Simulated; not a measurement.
# Sn3O4: lattice vibrations and screening, part 2 of 4

Aim: for Sn3O4, find the equilibrium cell, relax to small forces and stress, compute the phonons at Γ and, if it has a gap, its response to an electric field and read the electric field gradients at the nuclei.

DFT PBEsol, scalar-relativistic, plane waves, PAW. Earlier steps stand in the parts before.

## 4. Relaxing to 0.001 eV/Å, with the smearing for a metal

Response functions are second derivatives at a minimum, so forces and stress are first brought close to zero on the mesh and occupations that the response runs use.

Contents of input.yaml:

```yaml
crystal:
  lattice:
    - [7.0970432394, 0.0, 0.0071756913]
    - [0.0, 5.7740157579, 0.0]
    - [-0.0062641755, 0.0, 6.0260773312]
  atoms:
    - { symbol: Sn, position: [0.7989959671, 0.4999997734, 0.2500091489] }
    - { symbol: Sn, position: [0.2010040329, 0.4999997734, 0.2499908511] }
    - { symbol: Sn, position: [0.2010040329, 0.5000002266, 0.7499908511] }
    - { symbol: Sn, position: [0.7989959671, 0.5000002266, 0.7500091489] }
    - { symbol: Sn, position: [0.5, 0.0, 0.0] }
    - { symbol: Sn, position: [0.5, 0.0, 0.5] }
    - { symbol: O, position: [0.7196606485, 0.2730094596, 1.0000067344] }
    - { symbol: O, position: [0.2803393515, 0.2730094596, 0.4999932656] }
    - { symbol: O, position: [0.2803393515, 0.7269905404, -6.7344e-06] }
    - { symbol: O, position: [0.7196606485, 0.7269905404, 0.5000067344] }
    - { symbol: O, position: [0.2803415402, 0.2730112172, -6.5823e-06] }
    - { symbol: O, position: [0.7196584598, 0.2730112172, 0.5000065823] }
    - { symbol: O, position: [0.7196584598, 0.7269887828, 1.0000065823] }
    - { symbol: O, position: [0.2803415402, 0.7269887828, 0.4999934177] }
basis:
  ecutwfc: 420
kpoints:
  mp_grid: { grid: [6, 6, 6] }
hamiltonian:
  xc: pbesol
scf:
  occupations: { method: fermi_dirac, width: 0.15 }
output:
  forces: true
  stress: true
  eigenvalues: true
relax:
  adjacent_minimum: "off"
  f_tol: 0.001
  max_steps: 60
  cell: { stress_tol: 0.01 }
```

On the command line:

```bash
$ dft run input.yaml --threads 4 --pin off --max-ram 12288MiB --backend cpu --events-out ev --progress --plain --runs-dir out
```

The program printed:

```text
Warning: the atoms were moved onto the symmetric positions of the space group found under crystal.symmetry.tolerance 1.0e-5 (fractional; no operation is sought that the atoms, as they stand in a round, miss by more than twice it, and no atom is moved by as much as it), and the run uses the moved positions. Before a round's move an operation carried an atom to 1.86e-5 Å from where it should land, the largest such distance. Atom 6 (counting from 0) moved farthest, by 9.29e-6 Å; the longest move in fractions of the cell, of whichever atom, is 0.14 of the tolerance, in 1 round. To run the atoms as typed, lower crystal.symmetry.tolerance until the operations that they miss are no longer found, or set crystal.symmetry.detect: false (a key that needs symmetry detection or time reversal refuses this as the deck is read). The positions used, in the order of the run's atom list: position: [0.7989959671, 0.5, 0.2500091489]; position: [0.2010040329, 0.5, 0.2499908511]; position: [0.2010040329, 0.5, 0.7499908511]; position: [0.7989959671, 0.5, 0.7500091489]; position: [0.5, 0.0, 0.0]; position: [0.5, 0.0, 0.5]; position: [0.7196595541499999, 0.2730103384, 1.00000665835]; position: [0.28034044585, 0.2730103384, 0.49999334165000003]; position: [0.28034044585, 0.7269896616, -6.658349999992746e-6]; position: [0.7196595541499999, 0.7269896616, 0.50000665835]; position: [0.28034044585, 0.2730103384, -6.658350000032036e-6]; position: [0.7196595541499999, 0.2730103384, 0.50000665835]; position: [0.7196595541499999, 0.7269896616, 1.00000665835]; position: [0.28034044585, 0.7269896616, 0.49999334165000003];
Warning: 8 symmetry operations that the atoms keep within the bar at which the run's group was sought (crystal.symmetry.tolerance 1.0e-5, or twice it) were not taken beside the 8 unitary ones that the detection took (of a slab, those that keep its plane). If the more symmetric cell is meant, write the vectors of crystal.lattice to more decimals, or, with the positions in fractional coordinates, give it by lengths and angles (which lays the cell in the standard orientation, to which the deck's other Cartesian keys then refer), with the lengths that are meant to be equal typed equal, the angles likewise, and each angle that the symmetry fixes typed at its exact value (of a frozen-density pass: in the run whose state it reads). The detection then takes those 8 too, where the atoms keep them as a group. The lattice (crystal.lattice as typed, or as saved on a frozen-density pass laid at its state's geometry) misses each of them by more than the tolerance, the farthest off changing a squared length by the fraction 5.7e-5. The run does not impose them: its cell is that one, or, where this deck is also told that its lattice was moved onto its group, that cell laid onto the operations that were taken. If the cell is strained on purpose, what lies past the tolerance is rightly left out.
Warning: RAYON_NUM_THREADS=4 ignored (pool sized by the plan → 4); use --threads N
band count auto-derived: 82 (N_el = 132.0; filled up to band 66; 80 by the electrons, moments and atoms)
Engine: dft, aarch64-unknown-linux-gnu
Pseudopotentials: kind: paw
Pseudopotential: Sn, paw, valence charge 14, recommended cutoff 420 eV (normal), Sn.paw
Pseudopotential: O, paw, valence charge 6, recommended cutoff 420 eV (normal), O.paw
Functional definition: PBEsol
  exchange = pbesol_x
  correlation = pbesol_c
Crystal: 14 atoms, lattice volume = 246.940 Å³
Basis set: ecut = 420 eV, 4849 PW (Γ), exchange–correlation on 96×80×90 points (8 copies of the dense FFT grid, shifted against one another)
Bands: 82, of which v1, the nominal top of the filled ones, is band 66 counted from 1 (65 counted from 0)
Symmetry: 8 space group operations
Space group: P2/m (ITA 10), of the structure as read, at distance tolerance 6.3e-5 Å
k-points: 80 of 216
Non-local potential: Sn, projectors of the file, l = 0: 2, l = 1: 2, l = 2: 2, l = 3: 2
Non-local potential: O, projectors of the file, l = 0: 2, l = 1: 2, l = 2: 1
PAW form: soft (Blöchl's): semilocal exchange-correlation on the pseudo side does not see the compensation charge
PAW frozen core: Sn, regenerated for the run's functional, and the local potential with it (the file was generated under x = pbe(κ = 0.804, μ = 0.2195149727645171), c = pbe(β = 0.06672455060314922))
PAW frozen core: O, regenerated for the run's functional, and the local potential with it (the file was generated under x = pbe(κ = 0.804, μ = 0.2195149727645171), c = pbe(β = 0.06672455060314922))
PAW one-centre angular grid: Sn, 590 points (default); XC on 64 Gauss nodes
PAW one-centre angular grid: O, 110 points (default); XC on 64 Gauss nodes
Initial density: superposition of atomic densities (neutral atoms: chi_scale 0, normalization atom), corrected by the library's trained network
Initial wavefunctions: pseudopotential atomic-orbital guess
Functional: x = pbesol(κ = 0.804, μ = 0.12345679012345678), c = pbesol(β = 0.046)
SCF iter   1: F=—  HF=-40182.190374 eV  |F-HF|=—  |Δ(HF+E_count)|=         —  Δρ=1.33e-2  dr2=4.15e-1  ethr=1.77e-3  ⟨swp⟩=6.4  Hψ=27049  notcnv=0  defer=22
preconditioner: auto → none  [metal: Δε(μ)=0.093 eV  Ē_g=18.360 eV  σ=0.150 eV  W_gap=0.15  n_scr=64 (ndim 8)  ℏωp=27.1 eV  f_vac=0.158  D(μ)=0.57/eV (n_scr^D=0)  sad-step TF]
SCF iter   2: F=—  HF=-40182.099599 eV  |F-HF|=—  |Δ(HF+E_count)|=   9.08e-2  Δρ=2.79e-3  dr2=3.67e-2  ethr=3.14e-4  ⟨swp⟩=2.0  Hψ=10274  notcnv=0  defer=215
SCF iter   3: F=—  HF=-40182.092168 eV  |F-HF|=—  |Δ(HF+E_count)|=   7.43e-3  Δρ=1.11e-3  dr2=9.69e-3  ethr=2.78e-5  ⟨swp⟩=2.0  Hψ=8602  notcnv=0  defer=215
SCF iter   4: F=—  HF=-40182.090437 eV  |F-HF|=—  |Δ(HF+E_count)|=   1.73e-3  Δρ=6.64e-4  dr2=1.56e-3  ethr=7.34e-6  ⟨swp⟩=2.9  Hψ=12477  notcnv=0  defer=218
SCF iter   5: F=—  HF=-40182.090373 eV  |F-HF|=—  |Δ(HF+E_count)|=   6.41e-5  Δρ=3.03e-4  dr2=2.53e-4  ethr=1.18e-6  ⟨swp⟩=2.3  Hψ=9065  notcnv=0  defer=222
SCF iter   6: F=—  HF=-40182.090407 eV  |F-HF|=—  |Δ(HF+E_count)|=   3.40e-5  Δρ=7.06e-5  dr2=1.42e-5  ethr=1.92e-7  ⟨swp⟩=2.0  Hψ=8376  notcnv=0  defer=222
SCF iter   7: F=—  HF=-40182.090434 eV  |F-HF|=—  |Δ(HF+E_count)|=   2.73e-5  Δρ=1.40e-5  dr2=4.31e-7  ethr=1.07e-8  ⟨swp⟩=3.0  Hψ=13071  notcnv=0  defer=252
SCF iter   8: F=-40182.090435 eV  HF=-40182.090435 eV  |F-HF|=1.22e-8  |Δ(HF+E_count)|=   4.35e-7  Δρ=2.25e-6  dr2=8.61e-9  ethr=7.58e-11  ⟨swp⟩=11.9  Hψ=28506  notcnv=0
SCF 1 converged in 8 iterations: F = -40182.090435 eV  dr2 = 8.61e-9
relax step   1: F+E_penalty+E_count = -40182.09043471 eV  Δ(F+E_penalty+E_count) = +0.000e0 eV  max|allowed force component| = 1.785e-2 eV/Å  Δτ_max = 0.0000 Å  P = +0.091 GPa  Ω = 246.940 Å³  (8 SCF iters, dr2 threshold 1.00e-7 eV, accepted)
[... from here on, the SCF cycles and remarks between the steps are left out ...]
relax step   2: F+E_penalty+E_count = -40182.08940120 eV  Δ(F+E_penalty+E_count) = +1.034e-3 eV  max|allowed force component| = 1.579e-2 eV/Å  Δτ_max = 0.0031 Å  P = -0.031 GPa  Ω = 247.258 Å³  energy of the carried Pulay correction = -1.052e-3 eV  (5 SCF iters, dr2 threshold 1.16e-7 eV, accepted)
relax step   3: F+E_penalty+E_count = -40182.09001081 eV  Δ(F+E_penalty+E_count) = -6.096e-4 eV  max|allowed force component| = 3.397e-3 eV/Å  Δτ_max = 0.0014 Å  P = +0.009 GPa  Ω = 247.120 Å³  energy of the carried Pulay correction = -5.962e-4 eV  (5 SCF iters, dr2 threshold 5.27e-8 eV, accepted)
relax step   4: F+E_penalty+E_count = -40182.08997301 eV  Δ(F+E_penalty+E_count) = +3.780e-5 eV  max|allowed force component| = 1.217e-3 eV/Å  Δτ_max = 0.0002 Å  P = +0.002 GPa  Ω = 247.132 Å³  energy of the carried Pulay correction = -6.366e-4 eV  (5 SCF iters, dr2 threshold 7.21e-10 eV, accepted)
relax step   5: F+E_penalty+E_count = -40182.08999060 eV  Δ(F+E_penalty+E_count) = -1.759e-5 eV  max|allowed force component| = 1.148e-3 eV/Å  Δτ_max = 0.0001 Å  P = -0.001 GPa  Ω = 247.127 Å³  energy of the carried Pulay correction = -6.192e-4 eV  (5 SCF iters, dr2 threshold 9.25e-11 eV, accepted)
relax step   6: F+E_penalty+E_count = -40182.08998207 eV  Δ(F+E_penalty+E_count) = +8.534e-6 eV  max|allowed force component| = 5.964e-5 eV/Å  Δτ_max = 0.0000 Å  P = -0.000 GPa  Ω = 247.130 Å³  energy of the carried Pulay correction = -6.279e-4 eV  (5 SCF iters, dr2 threshold 8.23e-11 eV, accepted)
relax step   7: F+E_penalty+E_count = -40182.09051889 eV  Δ(F+E_penalty+E_count) = -5.368e-4 eV  max|allowed force component| = 1.150e-4 eV/Å  Δτ_max = 0.0000 Å  P = +0.004 GPa  Ω = 247.130 Å³  stress off target by 2.60e-2 GPa  SCF on the basis re-selected at this cell (its energy is not comparable with the rows above)  (6 SCF iters)
relax step   8: F+E_penalty+E_count = -40182.09043786 eV  Δ(F+E_penalty+E_count) = +8.103e-5 eV  max|allowed force component| = 1.136e-3 eV/Å  Δτ_max = 0.0002 Å  P = +0.001 GPa  Ω = 247.152 Å³  energy of the carried Pulay correction = -8.642e-5 eV  (5 SCF iters, dr2 threshold 1.69e-9 eV, accepted)
relax step   9: F+E_penalty+E_count = -40182.09044059 eV  Δ(F+E_penalty+E_count) = -2.734e-6 eV  max|allowed force component| = 3.002e-4 eV/Å  Δτ_max = 0.0001 Å  P = +0.000 GPa  Ω = 247.152 Å³  energy of the carried Pulay correction = -8.423e-5 eV  (6 SCF iters, dr2 threshold 8.07e-11 eV, accepted)
relax step  10: F+E_penalty+E_count = -40182.09052655 eV  Δ(F+E_penalty+E_count) = -8.596e-5 eV  max|allowed force component| = 3.190e-4 eV/Å  Δτ_max = 0.0000 Å  P = +0.001 GPa  Ω = 247.152 Å³  stress off target by 2.31e-3 GPa  SCF on the basis re-selected at this cell (its energy is not comparable with the rows above)  (5 SCF iters)
basis re-selected at this cell: Δ(F+E_penalty+E_count) = -8.596e-5 eV, ΔP = +0.000 GPa vs the last step (what re-selecting the basis moved, of the pressure what is left beyond the Pulay correction that the steps carried, after the strain that the cell walked since its last selection, with what the two solves' SCF thresholds leave and, on support functions, any second-order correction that the steps lacked; it is no measure of the basis error at this ecutwfc). This SCF's stress stands 2.31e-3 GPa from its target on what of the cell is left free (relax.cell.stress_tol is 1.00e-2 GPa) and its largest allowed force component is 3.19e-4 eV/Å (relax.f_tol is 1.00e-3 eV/Å): within both
SCF converged after 5 iterations
Free energy (F): -40182.090527 eV
Harris-Foulkes:  -40182.090527 eV  (|F-HF|=1.46e-11)
Internal energy: -40182.040492 eV  (E = F + TS)
E sigma→0 (E₀):  -40182.065509 eV
Entropy (-TS):   -0.050034 eV (-3.574 meV/atom)
Fermi energy:    7.680145 eV
--- Per-component energies (eV) ---
  E_band       = -806.786088
  E_kinetic    = 2522.781901
  E_local      = -10687.468339  (includes V_loc(G=0)·N_el)
  E_nonlocal   = 213.651411
  E_hartree    = 5463.329771
  E_xc         = -2846.999580
  E_vxc        = -1317.384752  (∫ρ·V_xc dr)
  E_paw        = -25642.349509  (= ΣΔE_a)
  E_vpaw       = -2465.045119  (= ΣTr[D̂ρ^β])
  E_aug_tail   = 0.019193  (compensation charges beyond the density's cutoff)
  E_ewald      = -9206.996682
  E_core_change = 1.991342  (= ΣΔE_core)
  E_smearing   = -0.050034  (= −TS)
  E_closure    = 0.000000  (closes the sum)
  Σ components = -40182.090527   (vs F -40182.090527, Δ=0.00e0)
--- Forces (eV/Å), atoms counted from 1 ---
  atom   1  Sn    -0.00031903    -0.00000000     0.00000077
  atom   2  Sn     0.00031903     0.00000000    -0.00000077
  atom   3  Sn     0.00031903     0.00000000    -0.00000077
  atom   4  Sn    -0.00031903    -0.00000000     0.00000077
  atom   5  Sn     0.00000000     0.00000000    -0.00000000
  atom   6  Sn     0.00000000     0.00000000    -0.00000000
  atom   7  O      0.00011754     0.00000670    -0.00000069
  atom   8  O     -0.00011754     0.00000670     0.00000069
  atom   9  O     -0.00011754    -0.00000670     0.00000069
  atom  10  O      0.00011754    -0.00000670    -0.00000069
  atom  11  O     -0.00011754     0.00000670     0.00000069
  atom  12  O      0.00011754     0.00000670    -0.00000069
  atom  13  O      0.00011754    -0.00000670    -0.00000069
  atom  14  O     -0.00011754    -0.00000670     0.00000069
  max |Σ_I F_I| component: 1.05e-17 eV/Å
--- Stress (GPa, compression-positive) ---
        0.000454       0.000000       0.000004
        0.000000       0.002308       0.000000
        0.000004       0.000000      -0.001081
  P = ⅓ Tr σ = 0.0006 GPa (0.006 kbar)
--- Band table (eV; the first three rows and the last of 80) ---
  k-point 0: bands = ["-14.6552", "-14.6338", "-14.5259", "-14.3744", "-14.2166", "-14.0869", "-14.0345", "-14.0329", "-13.9849", "-13.9335", "-13.9139", "-13.8704", "-13.8645", "-13.8533", "-13.8191", "-13.8039", "-13.7713", "-13.7480", "-13.6661", "-13.6254", "-13.4854", "-13.4740", "-13.4178", "-13.2753", "-13.2721", "-13.2529", "-13.2372", "-13.1380", "-13.1365", "-13.1247", "-11.4313", "-11.1270", "-10.7257", "-10.6365", "-10.5059", "-10.0051", "-9.2369", "-8.8251", "-2.1893", "-1.1193", "-0.0958", "-0.0182", "0.1863", "1.3418", "1.7445", "2.0513", "2.3593", "2.3677", "2.5874", "3.5438", "3.8787", "3.9571", "4.0903", "4.1366", "4.1945", "4.5608", "4.9289", "5.0234", "5.2008", "5.2549", "5.3229", "5.6260", "5.7240", "5.9196", "7.0943", "7.1758", "7.6153", "7.9021", "10.0070", "10.0494", "10.3092", "10.9385", "11.5856", "13.0393", "13.2371", "13.3817", "13.7085", "13.8846", "14.2380", "14.5151", "14.5452", "15.3918"]
[... 3 lines left out ...]
--- Relaxed structure (8 steps of the walk, 8 accepted, 2 SCFs on fresh bases) ---
  F+E_penalty+E_count = -40182.09052655 eV   max|allowed force component| = 3.190e-4 eV/Å   (the final SCF, on the basis selected at the relaxed cell)
  cell:  # Å, volume = 247.1517 Å³
    - [7.096062529411911, -9.585209625690298e-33, 0.00727535496279707]
    - [-7.799044308996194e-33, 5.776742987564305, 4.431280707769706e-34]
    - [-0.006181885594750834, 4.709334211935426e-34, 6.0292420803421924]
  atoms:
    - { symbol: Sn, position: [0.7989538030179004, 0.49999999999999994, 0.25000002286628575] }
    - { symbol: Sn, position: [0.2010461969820996, 0.49999999999999994, 0.24999997713371416] }
    - { symbol: Sn, position: [0.2010461969820996, 0.49999999999999994, 0.7499999771337141] }
    - { symbol: Sn, position: [0.7989538030179003, 0.49999999999999994, 0.7500000228662858] }
    - { symbol: Sn, position: [0.49999999999999994, 5.144886462533659e-21, 0.0] }
    - { symbol: Sn, position: [0.49999999999999994, 5.144886462533658e-21, 0.49999999999999994] }
    - { symbol: O, position: [0.7194164236036139, 0.2731748980813212, 1.0000000315081954] }
    - { symbol: O, position: [0.2805835763963862, 0.2731748980813212, 0.4999999684918046] }
    - { symbol: O, position: [0.28058357639638615, 0.7268251019186783, -3.1508195361389796e-8] }
    - { symbol: O, position: [0.7194164236036138, 0.7268251019186783, 0.5000000315081953] }
    - { symbol: O, position: [0.28058357639638615, 0.2731748980813212, -3.1508195400637914e-8] }
    - { symbol: O, position: [0.7194164236036138, 0.2731748980813212, 0.5000000315081953] }
    - { symbol: O, position: [0.7194164236036139, 0.7268251019186783, 1.0000000315081954] }
    - { symbol: O, position: [0.2805835763963862, 0.7268251019186783, 0.4999999684918046] }
```

Run time: 4.4 min. Hardware: 4 threads of Arm Neoverse V2, shared host; peak memory 1.5 GiB.

Relaxation path:

```
step  E - E(step 1) (eV/cell)  largest force component (eV/Å)  pressure (GPa)  volume (Å³)
   1                   0.0000                          0.0179            0.09       246.94
   2                   0.0010                          0.0158           -0.03       247.26
   3                   0.0004                          0.0034            0.01       247.12
   4                   0.0005                          0.0012            0.00       247.13
   5                   0.0004                          0.0011            0.00       247.13
   6                   0.0005                          0.0001            0.00       247.13
   7                  -0.0001                          0.0001            0.00       247.13
   8                   0.0000                          0.0011            0.00       247.15
   9                   0.0000                          0.0003            0.00       247.15
  10                  -0.0001                          0.0003            0.00       247.15
```

Step 1 is the start. Steps 7, 10 each repeat the geometry before them on a plane-wave basis chosen anew, so the energy can jump there without any move.

|  | before | after | change |
| --- | --- | --- | --- |
| a (Å) | 7.097 | 7.096 | 0.0 % |
| b (Å) | 5.774 | 5.777 | 0.0 % |
| c (Å) | 6.026 | 6.029 | +0.1 % |
| volume (Å³/atom) | 17.64 | 17.65 | +0.1 % |
| shortest distance (Å) | 2.075 | 2.075 | 0.0 % |
| space group (0.01 Å) | Pmmm | Pmmm | same |


## 5. Variant: mp_grid.shift [0.5, 0.5, 0.5]

Contents of input.yaml:

```yaml
crystal:
  lattice:
    - [7.0960625294, 0.0, 0.007275355]
    - [0.0, 5.7767429876, 0.0]
    - [-0.0061818856, 0.0, 6.0292420803]
  atoms:
    - { symbol: Sn, position: [0.798953803, 0.5, 0.2500000229] }
    - { symbol: Sn, position: [0.201046197, 0.5, 0.2499999771] }
    - { symbol: Sn, position: [0.201046197, 0.5, 0.7499999771] }
    - { symbol: Sn, position: [0.798953803, 0.5, 0.7500000229] }
    - { symbol: Sn, position: [0.5, 0.0, 0.0] }
    - { symbol: Sn, position: [0.5, 0.0, 0.5] }
    - { symbol: O, position: [0.7194164236, 0.2731748981, 1.0000000315] }
    - { symbol: O, position: [0.2805835764, 0.2731748981, 0.4999999685] }
    - { symbol: O, position: [0.2805835764, 0.7268251019, -3.15e-08] }
    - { symbol: O, position: [0.7194164236, 0.7268251019, 0.5000000315] }
    - { symbol: O, position: [0.2805835764, 0.2731748981, -3.15e-08] }
    - { symbol: O, position: [0.7194164236, 0.2731748981, 0.5000000315] }
    - { symbol: O, position: [0.7194164236, 0.7268251019, 1.0000000315] }
    - { symbol: O, position: [0.2805835764, 0.7268251019, 0.4999999685] }
basis:
  ecutwfc: 420
kpoints:
  mp_grid: { grid: [6, 6, 6], shift: [0.5, 0.5, 0.5] }
hamiltonian:
  xc: pbesol
scf:
  occupations: { method: fermi_dirac, width: 0.15 }
output:
  forces: true
  eigenvalues: true
  stress: true
```

On the command line:

```bash
$ dft run input.yaml --threads 4 --pin off --max-ram 12288MiB --backend cpu --events-out ev --progress --plain --runs-dir out
```

The program printed (excerpt; [...] marks lines left out):

```text
Warning: the atoms were moved onto the symmetric positions of the space group found under crystal.symmetry.tolerance 1.0e-5 (fractional; no operation is sought that the atoms, as they stand in a round, miss by more than twice it, and no atom is moved by as much as it), and the run uses [...]
Warning: RAYON_NUM_THREADS=4 ignored (pool sized by the plan → 4); use --threads N
band count auto-derived: 82 (N_el = 132.0; filled up to band 66; 80 by the electrons, moments and atoms)
[...]
[... 2 set-up lines as earlier in the session ...]
[...]
  atom   2  Sn     0.00708506     0.00000000     0.00000726
  atom   3  Sn     0.00708506     0.00000000     0.00000726
  atom   4  Sn    -0.00708506    -0.00000000    -0.00000726
  atom   5  Sn     0.00000000     0.00000000    -0.00000000
  atom   6  Sn     0.00000000     0.00000000     0.00000000
  atom   7  O     -0.00091032    -0.00282160    -0.00000093
  atom   8  O      0.00091032    -0.00282160     0.00000093
[...]
--- Stress (GPa, compression-positive) ---
        0.001691       0.000000      -0.000001
        0.000000      -0.015290       0.000000
       -0.000001       0.000000       0.002433
  P = ⅓ Tr σ = -0.0037 GPa (-0.037 kbar)
--- Band table (eV; the first three rows and the last of 27) ---
[...]
```

Wall time 8.3 s (4 threads of Arm Neoverse V2, shared host); peak memory 0.97 GiB.

| run | ending | energy change | pressure (GPa) | gap (eV) | force (eV/Å) | cycles | time |
| --- | --- | --- | --- | --- | --- | --- | --- |
| step 4 | converged | 0 | 0.0 | 0.00 | 0.00 | 55 | 4.4 min |
| variant | converged | +0.2 meV/atom | 0.0 | 0.53 | 0.01 | 8 | 8.3 s |

Changing the k-point mesh moves the energy by +0.2 meV/atom, and a gap of 0.53 eV opens on the mesh. The energy is not variational in the mesh, so the sign tells nothing. A gap read on a mesh depends on which points the mesh holds, and a coarse mesh shifts the density too.

(Continued in part 3 of 4.)
